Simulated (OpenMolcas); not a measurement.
**Au⁴⁺ among point charges: CASSCF and CASPT2 levels and susceptibility**

How does a field of 4 point charges split the states of Au⁴⁺, and what χT follows?

Program: OpenMolcas 26.06. Level of theory: state-averaged CASSCF and CASPT2, spin-orbit coupling by RASSI with atomic mean-field integrals. These are calculated values, not measurements, unless marked.

### 1 What is computed

```
Species                           : Au⁴⁺ (gold, Z = 79, 75 electrons)
Basis                             : ANO-RCC-VDZP [7s6p4d2f], 59 functions
Scalar Hamiltonian                : DKH2, point nucleus
Inactive shells                   : 1s 2s 2p 3s 3p 3d 4s 4p 4d 4f 5s 5p
Active space                      : 7 electrons in 5 orbitals (5d)
Some configurations of this space : 5d⁷
Orbitals                          : optimised for each spin and parity, averaged over all roots
```

Outer shells as boxes (Hund's rule):

5d7
```
5d [↑↓][↑↓][↑ ][↑ ][↑ ]
```

The ion sits among 4 point charges of -0.65 e arranged as a tetrahedron (Td), 1.87 Å from the ion.

The work runs as a chain of OpenMolcas steps in one folder; each step below is one input file. Labels, J, g values, rates, χT and fits are worked out afterwards by a script from the matrices that RASSI stores.

### 2 One- and two-electron integrals

a.inp

```
&GATEWAY
Coord
1

Au 0.0 0.0 0.0
Basis=ANO-RCC-VDZP
Group=NoSym
NoMove
AngMom=0.0 0.0 0.0
AMFI
XField
4 Angstrom 0
1.079645 1.079645 1.079645 -0.650000
1.079645 -1.079645 -1.079645 -0.650000
-1.079645 1.079645 -1.079645 -0.650000
-1.079645 -1.079645 1.079645 -0.650000
&SEWARD
```

Launch:

```bash
$ OMP_NUM_THREADS=1 MOLCAS_MEM=1689 MOLCAS_PROJECT=a pymolcas a.inp > a.log
```

The program printed:

```text
Basis set label: AU.ANO-RCC...7S6P4D2F.

      Electronic valence basis set:
      ------------------
      Associated Effective Charge  79.000000 au
      Associated Actual Charge     79.000000 au
      Nuclear Model: Point charge

      Shell  nPrim  nBasis  Cartesian Spherical Contaminant
         s      24       7        X
         p      21       6        X
         d      15       4                 X
         f      11       2                 X
                  Relativistic Douglas-Kroll-Hess integrals:
                    - DKH order of Hamiltonian: 2
                    - DKH order of Properties : 0
                  Atomic mean-field integrals
```

### 3 CASSCF: quartets, 10 roots

a.inp

```
&RASSCF
FileOrb=start.orb
Symmetry=1
Spin=4
nActEl=7 0 0
Inactive=34
Ras2=5
CIRoot=10 10 1
SDav=10
CIMx=300
Iter=120 100
PrWF=0.3
OrbListing=Nothing
MaxOrb=0
>>> COPY $Project.JobIph JOB001
```

Launch:

```bash
$ OMP_NUM_THREADS=1 MOLCAS_MEM=1689 MOLCAS_PROJECT=a pymolcas a.inp > a.log
```

start.orb holds the contracted functions of the basis, ordered by shell, or the orbitals of the step before.

The program printed, shortened:

```text
[...]
      Number of active orbitals                  5
[...]
      Spin quantum number                      1.5
[...]
      Active orbitals                            5
[...]
      Number of CSFs                            10
      Number of root(s) required                10
[...]
      Convergence after  8 iterations
[...]
      Natural orbitals and occupation numbers for root  1
      sym 1:   1.000000   1.000000   2.000000   1.000000   2.000000
      Natural orbitals and occupation numbers for root  2
      sym 1:   1.613703   1.000000   1.386297   1.386297   1.613703
      Natural orbitals and occupation numbers for root  3
      sym 1:   1.000000   1.682695   1.317305   1.317305   1.682695
::    RASSCF root number  1 Total energy: -18992.79718554
::    RASSCF root number  2 Total energy: -18992.79023603
::    RASSCF root number  3 Total energy: -18992.79023603
[...]
::    RASSCF root number  7 Total energy: -18992.78482432
::    RASSCF root number  8 Total energy: -18992.72264962
::    RASSCF root number  9 Total energy: -18992.72264962
::    RASSCF root number 10 Total energy: -18992.72264962
```

### 4 CASSCF: doublets, 40 roots

a.inp

```
&RASSCF
FileOrb=start.orb
Symmetry=1
Spin=2
nActEl=7 0 0
Inactive=34
Ras2=5
CIRoot=40 40 1
SDav=40
CIMx=300
Iter=120 100
PrWF=0.3
OrbListing=Nothing
MaxOrb=0
>>> COPY $Project.JobIph JOB002
```

The program printed, shortened:

```text
[...]
      Number of active orbitals                  5
[...]
      Spin quantum number                      0.5
[...]
      Active orbitals                            5
[...]
      Number of CSFs                            40
      Number of root(s) required                40
[...]
      Convergence after  7 iterations
[...]
      Natural orbitals and occupation numbers for root  1
      sym 1:   1.094318   1.724826   1.192858   1.769206   1.218791
      Natural orbitals and occupation numbers for root  2
      sym 1:   1.242994   1.118521   1.144454   1.724826   1.769206
      Natural orbitals and occupation numbers for root  3
      sym 1:   1.211924   1.511743   1.211453   1.784225   1.280655
::    RASSCF root number  1 Total energy: -18992.71939935
::    RASSCF root number  2 Total energy: -18992.71939935
::    RASSCF root number  3 Total energy: -18992.71870620
[...]
::    RASSCF root number 27 Total energy: -18992.68247215
::    RASSCF root number 28 Total energy: -18992.68247215
::    RASSCF root number 29 Total energy: -18992.63023859
::    RASSCF root number 30 Total energy: -18992.62918061
```

### 5 RASSI: spin-orbit coupling between the states

a.inp

```
&RASSI
NrOfJobIphs=2 10 40
1 2 3 4 5 6 7 8 9 10
1 2 3 4 5 6 7 8 9 10 11 12 13 14 15 16 17 18 19 20 21 22 23 24 25 26 27
28 29 30 31 32 33 34 35 36 37 38 39 40
IphNames
JOB001
JOB002
EJob
SpinOrbit
DIPRint=1.0
SOCoupling=1000.0
Subsets=2
Property=9
'ANGMOM' 1 'ANGMOM' 2 'ANGMOM' 3 'MLTPL  1' 1 'MLTPL  1' 2 'MLTPL  1' 3
'AMFI' 1 'AMFI' 2 'AMFI' 3
SOProperty=3
'ANGMOM' 1 'ANGMOM' 2 'ANGMOM' 3
```

Launch:

```bash
$ OMP_NUM_THREADS=1 MOLCAS_MEM=1689 MOLCAS_PROJECT=a pymolcas a.inp > a.log
```

The program printed:

```text
SPIN-FREE ENERGIES:
  (Shifted by EMIN (a.u.) =     -18992.7971855354)

 SF State       Relative EMIN(au)   Rel lowest level(eV)    D:o, cm**(-1)      L_eff

     1             0.0000000000        0.0000000000              0.0000         3.0
     2             0.0069495014        0.1891055679           1525.2393         3.0
     3             0.0069495014        0.1891055679           1525.2393         3.0
     4             0.0069495014        0.1891055679           1525.2393         3.0
     5             0.0123612175        0.3363658632           2712.9736         3.0
     6             0.0123612175        0.3363658632           2712.9736         3.0
     7             0.0123612175        0.3363658632           2712.9736         3.0
     8             0.0745359118        2.0282254865          16358.7418         1.0
     9             0.0745359118        2.0282254865          16358.7418         1.0
    10             0.0745359118        2.0282254865          16358.7418         1.0
    11             0.0777861863        2.1166699610          17072.0946         4.0
    12             0.0777861863        2.1166699610          17072.0946         4.0
    13             0.0784793346        2.1355314870          17224.2230         4.0
    14             0.0784793346        2.1355314870          17224.2230         4.0
    15             0.0784793346        2.1355314870          17224.2230         4.0
    16             0.0791865797        2.1547766055          17379.4454         4.0
    17             0.0812154714        2.2099855621          17824.7357         4.0
    18             0.0812154714        2.2099855621          17824.7357         4.0
    19             0.0812154714        2.2099855621          17824.7357         4.0
    20             0.0986940470        2.6856018344          21660.8396         3.9
    21             0.0986940470        2.6856018344          21660.8396         3.9
    22             0.0986940470        2.6856018344          21660.8396         3.9
    23             0.1005218832        2.7353397912          22062.0033         4.8
    24             0.1005218832        2.7353397912          22062.0033         4.8
    25             0.1005218832        2.7353397912          22062.0033         4.8
    26             0.1039766498        2.8293487777          22820.2369         4.7
    27             0.1039766498        2.8293487777          22820.2369         4.7
    28             0.1044034823        2.8409634811          22913.9158         3.8
    29             0.1044034823        2.8409634811          22913.9158         3.8
    30             0.1044034823        2.8409634811          22913.9158         3.8
    31             0.1052904747        2.8650997745          23108.5881         4.4
    32             0.1052904747        2.8650997745          23108.5881         4.4
    33             0.1052904747        2.8650997745          23108.5881         4.4
    34             0.1123995196        3.0585467413          24668.8431         2.4
    35             0.1123995196        3.0585467413          24668.8431         2.4
    36             0.1123995196        3.0585467413          24668.8431         2.4
    37             0.1147133807        3.1215101106          25176.6769         2.6
    38             0.1147133807        3.1215101106          25176.6769         2.6
    39             0.1669469469        4.5428578536          36640.6196         3.0
    40             0.1680049208        4.5716467914          36872.8181         3.0
Eigenvalues of complex Hamiltonian:
   -----------------------------------
  (Shifted by EMIN (a.u.) =     -18992.7971855354)

 SO State       Relative EMIN(au)   Rel lowest level(eV)    D:o, cm**(-1)     J-value

     1            -0.0584282412        0.0000000000              0.0000         3.5
     2            -0.0584282412        0.0000000000              0.0000         3.4
     3            -0.0584282412        0.0000000000              0.0000         3.6
     4            -0.0584282412        0.0000000000              0.0000         3.9
     5            -0.0551379826        0.0895324978            722.1283         3.2
     6            -0.0551379826        0.0895324978            722.1283         4.1
     7            -0.0551379826        0.0895324978            722.1283         4.0
     8            -0.0551379826        0.0895324978            722.1283         2.9
     9            -0.0538060685        0.1257757273           1014.4497         3.6
    10            -0.0538060685        0.1257757273           1014.4497         3.6
    11             0.0006700396        1.6081461458          12970.5734         2.7
    12             0.0006700396        1.6081461458          12970.5734         2.3
    13             0.0006700396        1.6081461458          12970.5734         2.7
    14             0.0006700396        1.6081461458          12970.5734         2.3
    15             0.0017054926        1.6363222574          13197.8291         2.8
    16             0.0017054926        1.6363222574          13197.8291         2.8
    17             0.0025628705        1.6596526982          13386.0018         2.8
    18             0.0025628705        1.6596526982          13386.0018         2.8
    19             0.0068944118        1.7775199424          14336.6652         1.7
    20             0.0068944118        1.7775199423          14336.6652         1.7
    21             0.0068944118        1.7775199423          14336.6652         1.7
    22             0.0068944118        1.7775199424          14336.6652         1.7
    23             0.0100022436        1.8620883526          15018.7554         2.0
    24             0.0100022436        1.8620883526          15018.7554         2.0
    25             0.0105423306        1.8767848706          15137.2908         1.8
    26             0.0105423306        1.8767848706          15137.2908         2.1
    27             0.0105423306        1.8767848706          15137.2908         2.0
    28             0.0105423306        1.8767848706          15137.2908         1.7
    29             0.0433857195        2.7704990090          22345.5815         1.2
    30             0.0433857195        2.7704990090          22345.5815         1.2
    31             0.0433857194        2.7704990090          22345.5815         1.2
    32             0.0433857194        2.7704990090          22345.5815         1.2
    33             0.0504219177        2.9619637173          23889.8485         2.4
    34             0.0504219177        2.9619637173          23889.8485         2.4
    35             0.0504219177        2.9619637174          23889.8485         1.9
    36             0.0504219177        2.9619637174          23889.8485         2.0
    37             0.0505542040        2.9655634104          23918.8820         3.6
    38             0.0505542040        2.9655634104          23918.8820         3.6
    39             0.0517963906        2.9993650305          24191.5104         3.6
    40             0.0517963906        2.9993650305          24191.5104         3.3
    41             0.0517963906        2.9993650305          24191.5104         3.6
Weights of the five most important spin-orbit-free states for each spin-orbit state.

 SO State  Total energy (au)           Spin-free states, spin, and weights
 -------------------------------------------------------------------------------------------------------
    1        -0.058428       1 1.5  0.3520    4 1.5  0.2146    2 1.5  0.1045    3 1.5  0.0737   17 0.5  0.0502
    2        -0.058428       1 1.5  0.3520    2 1.5  0.1770    3 1.5  0.1435   19 0.5  0.0731    4 1.5  0.0723
    3        -0.058428       1 1.5  0.3520    3 1.5  0.2039    4 1.5  0.1388   18 0.5  0.0503    2 1.5  0.0500
    4        -0.058428       1 1.5  0.3520    2 1.5  0.1921    3 1.5  0.1027    4 1.5  0.0980   17 0.5  0.0646
    5        -0.055138       3 1.5  0.1714    6 1.5  0.1680    2 1.5  0.1538    5 1.5  0.1203    4 1.5  0.1139
    6        -0.055138       4 1.5  0.1756    7 1.5  0.1660    2 1.5  0.1537    6 1.5  0.1382    3 1.5  0.1098
    7        -0.055138       5 1.5  0.1940    4 1.5  0.1675    2 1.5  0.1435    3 1.5  0.1279    7 1.5  0.1224
    8        -0.055138       3 1.5  0.1763    6 1.5  0.1374    2 1.5  0.1344    4 1.5  0.1284    7 1.5  0.1271
    9        -0.053806       5 1.5  0.2186    6 1.5  0.2186    7 1.5  0.2186   16 0.5  0.0925    3 1.5  0.0529
   10        -0.053806       5 1.5  0.2186    6 1.5  0.2186    7 1.5  0.2186   16 0.5  0.0925    3 1.5  0.0529
   11         0.000670       1 1.5  0.3359    7 1.5  0.1657    5 1.5  0.0856    6 1.5  0.0820    4 1.5  0.0614
   12         0.000670       1 1.5  0.3359    5 1.5  0.1370    6 1.5  0.1330    7 1.5  0.0633    3 1.5  0.0561
```

These steps took 9.8 s in all on 1 thread, shared host.

Spin-free states, with their symmetry labels:

```
state  degeneracy  E (cm-1)  free-ion L (%)
  4A2           1         0         F (100)
  4T2           3      1525         F (100)
  4T1           3      2713         F (100)
  4T1           3     16359         P (100)
   2E           2     17072          G (92)
  2T1           3     17224          G (94)
  2A1           1     17379         G (100)
  2T2           3     17825          G (99)
  2T1           3     21661          H (60)
  2T2           3     22062          H (92)
   2E           2     22820          H (84)
  2T1           3     22914          H (57)
  2T1           3     23109          H (78)
  2T2           3     24669          D (91)
   2E           2     25177          D (84)
  2A2           1     36641         F (100)
  2T2           3     36873         F (100)
  2T1           3     37141         F (100)
   2E           2     57529         D (100)
  2T2           3     57667         D (100)
```

With spin-orbit coupling:

```tsv
E (cm-1)	Degeneracy	Label	2S+1	g
0.0	4	Γ8	4	
722.1	4	Γ8	4	
1014	2	Γ6	4	4.66 4.66 4.66
12971	4	Γ8	4	
13198	2	Γ6	4	2.79 2.79 2.79
13386	2	Γ7	4	3.88 3.88 3.88
14337	4	Γ8	4	
15019	2	Γ7	4	2.07 2.07 2.07
15137	4	Γ8	4	
22346	4	Γ8	4	
23890	4	Γ8	4	
23919	2	Γ6	2	3.94 3.94 3.94
24192	4	Γ8	2	
24688	2	Γ7	4	2.48 2.48 2.48
24952	4	Γ8	2	
28640	2	Γ6	4	1.97 1.97 1.97
31684	4	Γ8	2	
31829	2	Γ7	2	3.95 3.95 3.95
32356	2	Γ6	2	3.79 3.79 3.79
32358	4	Γ8	2	
33692	4	Γ8	2	
33771	2	Γ7	2	2.69 2.69 2.69
33883	2	Γ6	2	2.28 2.28 2.28
39181	4	Γ8	4
```

Principal g values are given for doublets only; a zero marks a field direction without first-order Zeeman splitting.

Powder χT (cm³ K/mol): 3.89 at 2 K, 3.90 at 5 K, 3.91 at 10 K, 3.93 at 20 K, 4.01 at 50 K, 4.13 at 100 K, 4.26 at 150 K, 4.38 at 200 K, 4.49 at 250 K, 4.59 at 300 K.

A ligand-field fit to the states below 45000 cm-1 gives 10Dq = -1474 cm-1, B = 965 cm-1 and C = 3986 cm-1 (C/B = 4.13), with a deviation of 19 cm-1.

Orbitals of the lowest block (energies include the constant potential of the surroundings):

```csv
shell,space,energy (hartree),mean occupation,⟨r²⟩ (bohr²)
1s,inactive,-2977.1333,2.000,0.000362
2s,inactive,-532.2534,2.000,0.00591
2p,inactive,-462.7670,6.000,0.00497
3s,inactive,-129.0569,2.000,0.0385
3p,inactive,-108.4270,6.000,0.0394
3d,inactive,-85.2123,10.000,0.0330
4s,inactive,-30.2869,2.000,0.187
4p,inactive,-23.3648,6.000,0.212
4d,inactive,-14.6500,10.000,0.242
4f,inactive,-4.9902,14.000,0.295
5s,inactive,-5.8508,2.000,0.985
5p,inactive,-3.8809,6.000,1.27
5d,RAS2,,7.000,2.21
```

(Continued in part 2 of 2.)
